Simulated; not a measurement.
# TlBi (Pm-3m): frozen displacement of one atom in Python

Wanted for TlBi (Pm-3m): a frozen displacement of one atom.

Computed with an electronic-structure code through its Python package. Level of theory: DFT r2SCAN, plane waves, PAW.

## 1. Starting point

Symmetry: Pm-3m, No. 221, cubic system. Conventional cell: a = 3.992 Å, b = 3.992 Å, c = 3.992 Å, α = 90.00°, β = 90.00°, γ = 90.00°. Tl (site symmetry m-3m) is surrounded by 8 Bi at 3.46 Å. Around Bi (site symmetry m-3m) lie 8 Tl at 3.46 Å.

No structure file is read: the coordinates are typed or built in the script.

## 2. The script

The input, push.py:

```python
"""Energy and force of TlBi as one atom is pushed off its site."""

from dataclasses import dataclass
import warnings

import dft
import numpy as np


@dataclass(frozen=True)
class Settings:
    occupations: str = "fermi_dirac"
    sigma: float = 0.1
    scf_tol: float = 1e-07
    xc: str = "r2scan"


settings = Settings()

warnings.simplefilter("ignore", dft.DeckWarning)

vectors = np.array([
    [3.991709, 0.0, 0.0],
    [0.0, 3.991709, 0.0],
    [0.0, 0.0, 3.991709],
])
tlbi = (
    dft.Lattice.of(vectors)
    .atom("Tl", (0.0, 0.0, 0.0))
    .atom("Bi", (0.5, 0.5, 0.5))
)

inverse = np.linalg.inv(np.array(tlbi.lattice.vectors))
home = np.array(tlbi.sites[0].position)
values = np.linspace(-0.02, 0.02, 5)
energies, pulls = [], []
for shift in values:
    moved = tlbi.move(0, to=home + shift * inverse[2])
    calculation = (
        moved.calculation()
        .occupations(settings.occupations, width=settings.sigma)
        .scf(tolerance=settings.scf_tol)
        .functional(settings.xc)
        .kpoints(5)
        .forces()
    )
    data = calculation.run(threads=1, pin="off").report
    energies.append(data["free_energy_ev"])
    pulls.append(data["forces_ev_ang"][0][2])

# the force is minus the slope of the free energy
print("shift (A)   dE (eV)   force along z (eV/A)")
for shift, e, f in zip(values, energies, pulls):
    print(f"{shift:8.3f} {e - energies[2]:10.5f} {f:12.4f}")
print(f"stiffness from energies {2 * np.polyfit(values, energies, 2)[0]:.3f}, from forces {-np.polyfit(values, pulls, 1)[0]:.3f} eV/A^2")
```

## 3. Running it

Command:

```console
$ python push.py
```

The log of the run:

```text
shift (A)   dE (eV)   force along z (eV/A)
  -0.020    0.00019       0.0194
  -0.010    0.00005       0.0097
   0.000    0.00000       0.0000
   0.010    0.00005      -0.0097
   0.020    0.00019      -0.0194
stiffness from energies 0.973, from forces 0.972 eV/A^2
```

Run time: 23 s. Hardware: 1 thread of Arm Neoverse V2, shared host; peak memory 0.51 GiB.

Lines on the test bed's own set-up are left out of the output.

## 4. Run by run

One row for each of the 5 runs:

| run | shift of atom 1 from run 1 (Å) | energy from run 3 (meV/atom) | SCF cycles | CPU time (s) |
| --- | --- | --- | --- | --- |
| 1 | 0.000 | 0.10 | 7 | 5 |
| 2 | 0.010 | 0.02 | 7 | 4.8 |
| 3 | 0.020 | 0.00 | 7 | 1.9 |
| 4 | 0.030 | 0.02 | 7 | 4.8 |
| 5 | 0.040 | 0.10 | 7 | 4.8 |

Energies are free energies F = E - TS of the smeared occupations. 

## 5. Results

| quantity | value |
| --- | --- |
| runs compared | 5 |
| range of energy | 0.10 meV/atom |
| lowest point, shift of atom 1 from run 1 (Å) | 0.020 |

What this shows: The curvature of the energy gives 0.973 eV/Å² and the slope of the force 0.972 eV/Å², a positive curvature. What to keep in mind:
- For a metal this k-point mesh is coarse: on a finer one energies can move by several to tens of meV an atom and pressures by half a GPa or more, differences at one mesh by less.
- In a metal a curvature from energy changes of a few meV or less hangs on mesh and smearing, in size and even in sign.
- Spin-orbit coupling, which matters for elements this heavy, is left out.
- The structure comes from a database of computed cells and needn't be a stable or known phase.
- All periodic images of the atom move with it, so the curvature is one diagonal element of the zone-centre force constants and no normal mode; a positive value doesn't exclude soft modes in which several atoms move.
